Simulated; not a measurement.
# Cu3Sn: debugging inputs, part 2 of 2

The task, for Cu3Sn: alter the input in ways that users do by mistake, and trace each outcome to its cause.

DFT PBE, scalar-relativistic, plane waves, PAW. The steps go on from the part before.

The input of step 2, to which the differences refer:

```yaml
crystal:
  lattice:
    - [4.32, 0.0, 0.0]
    - [0.0, 5.49, 0.0]
    - [0.0, 0.0, 4.74]
  atoms:
    - { symbol: Cu, position: [0.5, 0.0, 0.333] }
    - { symbol: Cu, position: [0.0, 0.5, 0.667] }
    - { symbol: Cu, position: [0.0, 0.25, 0.167] }
    - { symbol: Cu, position: [0.0, 0.75, 0.167] }
    - { symbol: Cu, position: [0.5, 0.75, 0.833] }
    - { symbol: Cu, position: [0.5, 0.25, 0.833] }
    - { symbol: Sn, position: [0.0, 0.0, 0.667] }
    - { symbol: Sn, position: [0.5, 0.5, 0.333] }
basis:
  ecutwfc: 420
kpoints:
  mp_grid: { grid: [8, 8, 8] }
hamiltonian:
  xc: pbe
scf:
  occupations: { method: gaussian, width: 0.1 }
output:
  forces: true
  stress: true
  eigenvalues: true
  populations: true
```

## (4) The cure for trial 1

Input file input.yaml:

```yaml
crystal:
  lattice:
    - [4.32, 0.0, 0.0]
    - [0.0, 5.49, 0.0]
    - [0.0, 0.0, 4.74]
  atoms:
    - { symbol: Cu, position: [0.539167167, 0.0042152849, 0.3162207416] }
    - { symbol: Cu, position: [-0.0065683519, 0.5472051677, 0.7130981617] }
    - { symbol: Cu, position: [0.0331218683, 0.2753164118, 0.1662680257] }
    - { symbol: Cu, position: [0.0416980829, 0.737275068, 0.1565005474] }
    - { symbol: Cu, position: [0.5449302235, 0.7321783871, 0.8187458479] }
    - { symbol: Cu, position: [0.4750032083, 0.2664681269, 0.8453037268] }
    - { symbol: Sn, position: [0.0759594709, -0.0102803021, 0.668203145] }
    - { symbol: Sn, position: [0.4865012843, 0.4555732804, 0.3389559909] }
basis:
  ecutwfc: 420
kpoints:
  mp_grid: { grid: [6, 4, 4] }
hamiltonian:
  xc: pbe
scf:
  occupations: { method: gaussian, width: 0.1 }
output:
  forces: true
  stress: true
  eigenvalues: true
relax:
  adjacent_minimum: "off"
  f_tol: 0.005
  max_steps: 100
  cell: { stress_tol: 0.05 }
```

Command:

```console
dft run input.yaml --threads 2 --pin off --max-ram 5120MiB --backend cpu --events-out ev --progress --plain --runs-dir out
```

Log:

```text
Warning: RAYON_NUM_THREADS=2 ignored (pool sized by the plan → 2); use --threads N
Engine: dft, x86_64-unknown-linux-gnu
Pseudopotentials: kind: paw
Pseudopotential: Cu, paw, valence charge 19, recommended cutoff 420 eV (normal), Cu.paw
Pseudopotential: Sn, paw, valence charge 14, recommended cutoff 420 eV (normal), Sn.paw
Functional definition: PBE
  parameter kappa = 0.804
  parameter beta = 0.06672455060314922
  exchange = pbe_x(kappa = kappa, mu = beta*pi^2/3)
  correlation = pbe_c(beta = beta)
Crystal: 8 atoms, lattice volume = 112.418 Å³
Basis set: ecut = 420 eV, 2199 PW (Γ), exchange–correlation on 60×80×64 points (8 copies of the dense FFT grid, shifted against one another)
Bands: 86, of which v1, the nominal top of the filled ones, is band 71 counted from 1 (70 counted from 0)
Symmetry: 1 space group operations
Space group: P1 (ITA 1), of the structure as read, at distance tolerance 4.8e-5 Å
k-points: 52 of 96 (time reversal used)
Non-local potential: Cu, projectors of the file, l = 0: 3, l = 1: 2, l = 2: 3, l = 3: 1
Non-local potential: Sn, projectors of the file, l = 0: 2, l = 1: 2, l = 2: 2, l = 3: 2
PAW form: soft (Blöchl's): semilocal exchange-correlation on the pseudo side does not see the compensation charge
PAW one-centre angular grid: Cu, 590 points (default); XC on 64 Gauss nodes
PAW one-centre angular grid: Sn, 590 points (default); XC on 64 Gauss nodes
Initial density: superposition of atomic densities (neutral atoms: chi_scale 0, normalization atom), corrected by the library's trained network
Initial wavefunctions: pseudopotential atomic-orbital guess
Functional: x = pbe(κ = 0.804, μ = 0.2195149727645171), c = pbe(β = 0.06672455060314922)
SCF iter   1: F=—  HF=-51797.880892 eV  |F-HF|=—  |Δ(HF+E_count)|=         —  Δρ=2.24e-3  dr2=3.68e-3  ethr=1.77e-3  ⟨swp⟩=5.4  Hψ=16034  notcnv=0  defer=141
preconditioner: auto → Kerker (q_TF=auto, 2.837 Å⁻¹)  [metal: Δε(μ)=0.043 eV  Ē_g=13.259 eV  σ=0.100 eV  W_gap=0.24  n_scr=38 (ndim 8)  ℏωp=34.0 eV  f_vac=0.000  D(μ)=3.09/eV (n_scr^D=18)]
SCF iter   2: F=—  HF=-51797.881548 eV  |F-HF|=—  |Δ(HF+E_count)|=   6.56e-4  Δρ=1.30e-3  dr2=1.56e-3  ethr=2.59e-6  ⟨swp⟩=2.1  Hψ=7818  notcnv=0  defer=182
SCF iter   3: F=—  HF=-51797.881665 eV  |F-HF|=—  |Δ(HF+E_count)|=   1.17e-4  Δρ=7.79e-4  dr2=5.28e-4  ethr=1.10e-6  ⟨swp⟩=2.1  Hψ=5867  notcnv=0  defer=182
SCF iter   4: F=—  HF=-51797.881531 eV  |F-HF|=—  |Δ(HF+E_count)|=   1.34e-4  Δρ=1.45e-4  dr2=5.17e-5  ethr=3.72e-7  ⟨swp⟩=2.0  Hψ=5797  notcnv=0  defer=182
SCF iter   5: F=—  HF=-51797.881509 eV  |F-HF|=—  |Δ(HF+E_count)|=   2.22e-5  Δρ=6.26e-5  dr2=6.81e-6  ethr=3.64e-8  ⟨swp⟩=2.0  Hψ=5956  notcnv=0  defer=182
SCF iter   6: F=—  HF=-51797.881507 eV  |F-HF|=—  |Δ(HF+E_count)|=   1.36e-6  Δρ=3.41e-5  dr2=1.14e-6  ethr=4.79e-9  ⟨swp⟩=2.0  Hψ=6472  notcnv=0  defer=182
SCF iter   7: F=—  HF=-51797.881507 eV  |F-HF|=—  |Δ(HF+E_count)|=   1.05e-7  Δρ=1.89e-5  dr2=3.21e-7  ethr=8.01e-10  ⟨swp⟩=2.0  Hψ=7733  notcnv=0  defer=182
SCF iter   8: F=-51797.881507 eV  HF=-51797.881507 eV  |F-HF|=4.03e-8  |Δ(HF+E_count)|=   6.62e-8  Δρ=6.78e-6  dr2=4.37e-8  ethr=7.04e-11  ⟨swp⟩=9.1  Hψ=20708  notcnv=0
SCF 1 converged in 8 iterations: F = -51797.881507 eV  dr2 = 4.37e-8
relax step   1: F+E_penalty+E_count = -51797.88150699 eV  Δ(F+E_penalty+E_count) = +0.000e0 eV  max|allowed force component| = 2.498e0 eV/Å  Δτ_max = 0.0000 Å  P = +11.829 GPa  Ω = 112.418 Å³  (8 SCF iters, dr2 threshold 1.00e-7 eV, accepted)
[... from here on, the SCF cycles and remarks between the steps are left out ...]
relax step   2: F+E_penalty+E_count = -51798.96801805 eV  Δ(F+E_penalty+E_count) = -1.087e0 eV  max|allowed force component| = 1.177e0 eV/Å  Δτ_max = 0.1672 Å  P = +3.812 GPa  Ω = 115.439 Å³  energy of the carried Pulay correction = -2.285e-3 eV  (9 SCF iters, dr2 threshold 8.00e-7 eV, accepted)
relax step   3: F+E_penalty+E_count = -51799.40614774 eV  Δ(F+E_penalty+E_count) = -4.381e-1 eV  max|allowed force component| = 9.645e-2 eV/Å  Δτ_max = 0.2000 Å  P = +0.210 GPa  Ω = 117.370 Å³  energy of the carried Pulay correction = -3.714e-3 eV  (9 SCF iters, dr2 threshold 8.00e-7 eV, accepted)
relax step   4: F+E_penalty+E_count = -51799.41952808 eV  Δ(F+E_penalty+E_count) = -1.338e-2 eV  max|allowed force component| = 1.245e-2 eV/Å  Δτ_max = 0.0324 Å  P = -0.022 GPa  Ω = 117.518 Å³  energy of the carried Pulay correction = -3.822e-3 eV  (7 SCF iters, dr2 threshold 8.00e-7 eV, accepted)
relax step   5: F+E_penalty+E_count = -51799.42012910 eV  Δ(F+E_penalty+E_count) = -6.010e-4 eV  max|allowed force component| = 2.369e-3 eV/Å  Δτ_max = 0.0029 Å  P = -0.027 GPa  Ω = 117.554 Å³  energy of the carried Pulay correction = -3.848e-3 eV  (6 SCF iters, dr2 threshold 2.90e-7 eV, accepted)
relax step   6: F+E_penalty+E_count = -51799.42015147 eV  Δ(F+E_penalty+E_count) = -2.237e-5 eV  max|allowed force component| = 7.691e-4 eV/Å  Δτ_max = 0.0010 Å  P = -0.006 GPa  Ω = 117.541 Å³  energy of the carried Pulay correction = -3.840e-3 eV  (6 SCF iters, dr2 threshold 7.24e-9 eV, accepted)
relax step   7: F+E_penalty+E_count = -51799.42304542 eV  Δ(F+E_penalty+E_count) = -2.894e-3 eV  max|allowed force component| = 8.508e-4 eV/Å  Δτ_max = 0.0000 Å  P = -0.036 GPa  Ω = 117.541 Å³  stress off target by 5.28e-2 GPa  SCF on the basis re-selected at this cell (its energy is not comparable with the rows above)  (7 SCF iters)
relax step   8: F+E_penalty+E_count = -51799.42308779 eV  Δ(F+E_penalty+E_count) = -4.236e-5 eV  max|allowed force component| = 1.051e-3 eV/Å  Δτ_max = 0.0003 Å  P = +0.012 GPa  Ω = 117.483 Å³  energy of the carried Pulay correction = +3.566e-5 eV  (6 SCF iters, dr2 threshold 6.97e-9 eV, accepted)
relax step   9: F+E_penalty+E_count = -51799.42305476 eV  Δ(F+E_penalty+E_count) = +3.303e-5 eV  max|allowed force component| = 1.049e-3 eV/Å  Δτ_max = 0.0000 Å  P = +0.012 GPa  Ω = 117.483 Å³  stress off target by 1.88e-2 GPa  SCF on the basis re-selected at this cell (its energy is not comparable with the rows above)  (8 SCF iters)
basis re-selected at this cell: Δ(F+E_penalty+E_count) = +3.303e-5 eV, ΔP = +0.000 GPa vs the last step (what re-selecting the basis moved, of the pressure what is left beyond the Pulay correction that the steps carried, after the strain that the cell walked since its last selection, with what the two solves' SCF thresholds leave and, on support functions, any second-order correction that the steps lacked; it is no measure of the basis error at this ecutwfc). This SCF's stress stands 1.88e-2 GPa from its target on what of the cell is left free (relax.cell.stress_tol is 5.00e-2 GPa) and its largest allowed force component is 1.05e-3 eV/Å (relax.f_tol is 5.00e-3 eV/Å): within both
SCF converged after 8 iterations
Free energy (F): -51799.423055 eV
Harris-Foulkes:  -51799.423055 eV  (|F-HF|=3.64e-11)
Internal energy: -51799.417024 eV  (E = F + TS)
E sigma→0 (E₀):  -51799.420039 eV
Entropy (-TS):   -0.006031 eV (-0.754 meV/atom)
Fermi energy:    15.447092 eV
--- Per-component energies (eV) ---
  E_band       = -2363.333482
  E_kinetic    = 2175.310829
  E_local      = -28189.964246  (includes V_loc(G=0)·N_el)
  E_nonlocal   = 2292.270275
  E_hartree    = 12850.681810
  E_xc         = -1299.540939
  E_vxc        = -882.350147  (∫ρ·V_xc dr)
  E_paw        = -18271.392169  (= ΣΔE_a)
  E_vpaw       = -3459.965266  (= ΣTr[D̂ρ^β])
  E_aug_tail   = 0.001463  (compensation charges beyond the density's cutoff)
  E_ewald      = -21356.784046
  E_smearing   = -0.006031  (= −TS)
  E_closure    = 0.000000  (closes the sum)
  Σ components = -51799.423055   (vs F -51799.423055, Δ=0.00e0)
--- Forces (eV/Å), atoms counted from 1 ---
  atom   1  Cu     0.00001128    -0.00001535     0.00104864
  atom   2  Cu     0.00001224    -0.00003177    -0.00104160
  atom   3  Cu    -0.00002846    -0.00030166     0.00015522
  atom   4  Cu    -0.00000406     0.00032919     0.00013859
  atom   5  Cu    -0.00002372    -0.00030430    -0.00016525
  atom   6  Cu    -0.00000153     0.00031516    -0.00014923
  atom   7  Sn     0.00000201     0.00000868     0.00068014
  atom   8  Sn     0.00003220     0.00000005    -0.00066651
  max |Σ_I F_I| component: 4.14e-8 eV/Å
--- Stress (GPa, compression-positive) ---
        0.010320       0.000024       0.000003
        0.000024       0.007784      -0.000010
        0.000003      -0.000010       0.018821
  P = ⅓ Tr σ = 0.0123 GPa (0.123 kbar)
--- Band table (eV; the first three rows and the last of 52) ---
  k-point 0: bands = ["-97.3163", "-97.3149", "-97.3126", "-97.3114", "-97.2607", "-97.2604", "-54.7398", "-54.7331", "-54.7116", "-54.7076", "-54.7044", "-54.7034", "-54.6980", "-54.6939", "-54.6688", "-54.6651", "-54.6602", "-54.6539", "-54.6532", "-54.6481", "-54.6425", "-54.6311", "-54.6137", "-54.6110", "-5.9899", "-5.9892", "-5.9753", "-5.9718", "-5.9694", "-5.9693", "-5.9619", "-5.9612", "-5.9580", "-5.9434", "4.4748", "7.7680", "9.5239", "10.5442", "10.9632", "11.2003", "11.3235", "11.3522", "11.3931", "11.4127", "11.7064", "11.8224", "11.9128", "11.9230", "11.9748", "12.3182", "12.3318", "12.3804", "12.4418", "12.4664", "12.6843", "12.6862", "12.8372", "12.8530", "12.8775", "12.9513", "13.0804", "13.1180", "13.1272", "13.1292", "13.1422", "13.2915", "13.4921", "13.5961", "13.8052", "14.2531", "16.4723", "16.9288", "17.1753", "17.8491", "18.5634", "18.6629", "19.7087", "20.0944", "20.2336", "20.7313", "20.8672", "22.6944", "22.8345", "23.5532", "25.1313", "25.4095"]
[... 3 lines left out ...]
--- Relaxed structure (7 steps of the walk, 7 accepted, 2 SCFs on fresh bases) ---
  F+E_penalty+E_count = -51799.42305476 eV   max|allowed force component| = 1.049e-3 eV/Å   (the final SCF, on the basis selected at the relaxed cell)
  cell:  # Å, volume = 117.4829 Å³
    - [4.251879713893897, -6.555804821111381e-7, -4.821331968177562e-8]
    - [-8.331335293495713e-7, 5.631200308978181, 2.8339352030734344e-6]
    - [-5.290072576194824e-8, 2.4467855851672273e-6, 4.906734242883481]
  atoms:
    - { symbol: Cu, position: [0.523726356838752, 0.000994893630266468, 0.2912528154871787] }
    - { symbol: Cu, position: [0.023725929734732917, 0.5009960297726745, 0.7145706127189925] }
    - { symbol: Cu, position: [0.02372740675438717, 0.24472819180201313, 0.1559378931508852] }
    - { symbol: Cu, position: [0.023726577967532324, 0.7572574790543466, 0.15594163004534664] }
    - { symbol: Cu, position: [0.5237275231469913, 0.7447287853268669, 0.8498861571787194] }
    - { symbol: Cu, position: [0.523726853391914, 0.25725880646040417, 0.8498831756983131] }
    - { symbol: Sn, position: [0.02372677578647754, 0.0009938331495609487, 0.6555956942170484] }
    - { symbol: Sn, position: [0.5237255296792126, 0.5009934055038678, 0.3502282085035161] }
```

It took 7.7 min on 2 threads of Intel Xeon at 2.50GHz (Skylake/Cascade Lake), shared host; peak memory 0.72 GiB.

The steps of the relaxation:

| step | energy from step 1 (eV/cell) | largest force component (eV/Å) | pressure (GPa) | volume (Å³) |
| --- | --- | --- | --- | --- |
| 1 | 0.0000 | 2.4978 | 11.83 | 112.42 |
| 2 | -1.0865 | 1.1772 | 3.81 | 115.44 |
| 3 | -1.5246 | 0.0964 | 0.21 | 117.37 |
| 4 | -1.5380 | 0.0124 | -0.02 | 117.52 |
| 5 | -1.5386 | 0.0024 | -0.03 | 117.55 |
| 6 | -1.5386 | 0.0008 | -0.01 | 117.54 |
| 7 | -1.5415 | 0.0009 | -0.04 | 117.54 |
| 8 | -1.5416 | 0.0011 | 0.01 | 117.48 |
| 9 | -1.5415 | 0.0010 | 0.01 | 117.48 |

Step 1 is the start. Steps 7, 9 each repeat the geometry before them on a plane-wave basis chosen anew, so the energy can jump there without any move.

|  | before | after | change |
| --- | --- | --- | --- |
| a (Å) | 4.320 | 4.252 | -1.6 % |
| b (Å) | 5.490 | 5.631 | +2.6 % |
| c (Å) | 4.740 | 4.907 | +3.5 % |
| volume (Å³/atom) | 14.05 | 14.69 | +4.5 % |
| shortest distance (Å) | 2.244 | 2.602 | +16.0 % |
| space group (0.01 Å) | P1 | Pmmn | changed |

Result: -6474.9275 eV/atom at zero smearing, volume 14.69 Å³/atom and no gap on the mesh.

## (5) Trial 2

Changes to input.yaml since step 2:

```diff
@@ -12,3 +12,3 @@
     - { symbol: Cu, position: [0.5, 0.25, 0.833] }
-    - { symbol: Sn, position: [0.0, 0.0, 0.667] }
+    - { symbol: Sn, position: [0.0, 0.0, 0.667], spin: 2.0 }
     - { symbol: Sn, position: [0.5, 0.5, 0.333] }
@@ -27 +27,3 @@
   populations: true
+magnetization:
+  spin_polarized: false
```

Command:

```console
dft run input.yaml --threads 2 --pin off --max-ram 5120MiB --backend cpu --events-out ev --progress --plain --runs-dir out
```

Log:

```text
Error: inconsistent input (magnetization.spin_polarized): false but per-atom `spin:`, `per_species`, `initial_magnetization`, `magnetic_field`, or `spin_locking` is set
```

Wall time 0.07 s (2 threads of Intel Xeon at 2.50GHz (Skylake/Cascade Lake), shared host); peak memory 0.037 GiB.

**Diagnosis.** The program refused the input before any cycle. The fault is starting moments without spin polarisation. Moments need two spin channels. The cure is the moments removed, as the crystal is non-magnetic.

## (6) Summary of results

This closing draws on all 2 parts.

| quantity | value |
| --- | --- |
| trial 1 | a relaxation cut at too few steps: not converged |
| trial 2 | starting moments without spin polarisation: refused |

The listed cell is far from this method's equilibrium (4.6 GPa, forces up to 0.54 eV/Å), so its values are not those of the relaxed crystal. Of the 2 altered inputs in this session: 1 refused and 1 not converged or ended by an error.
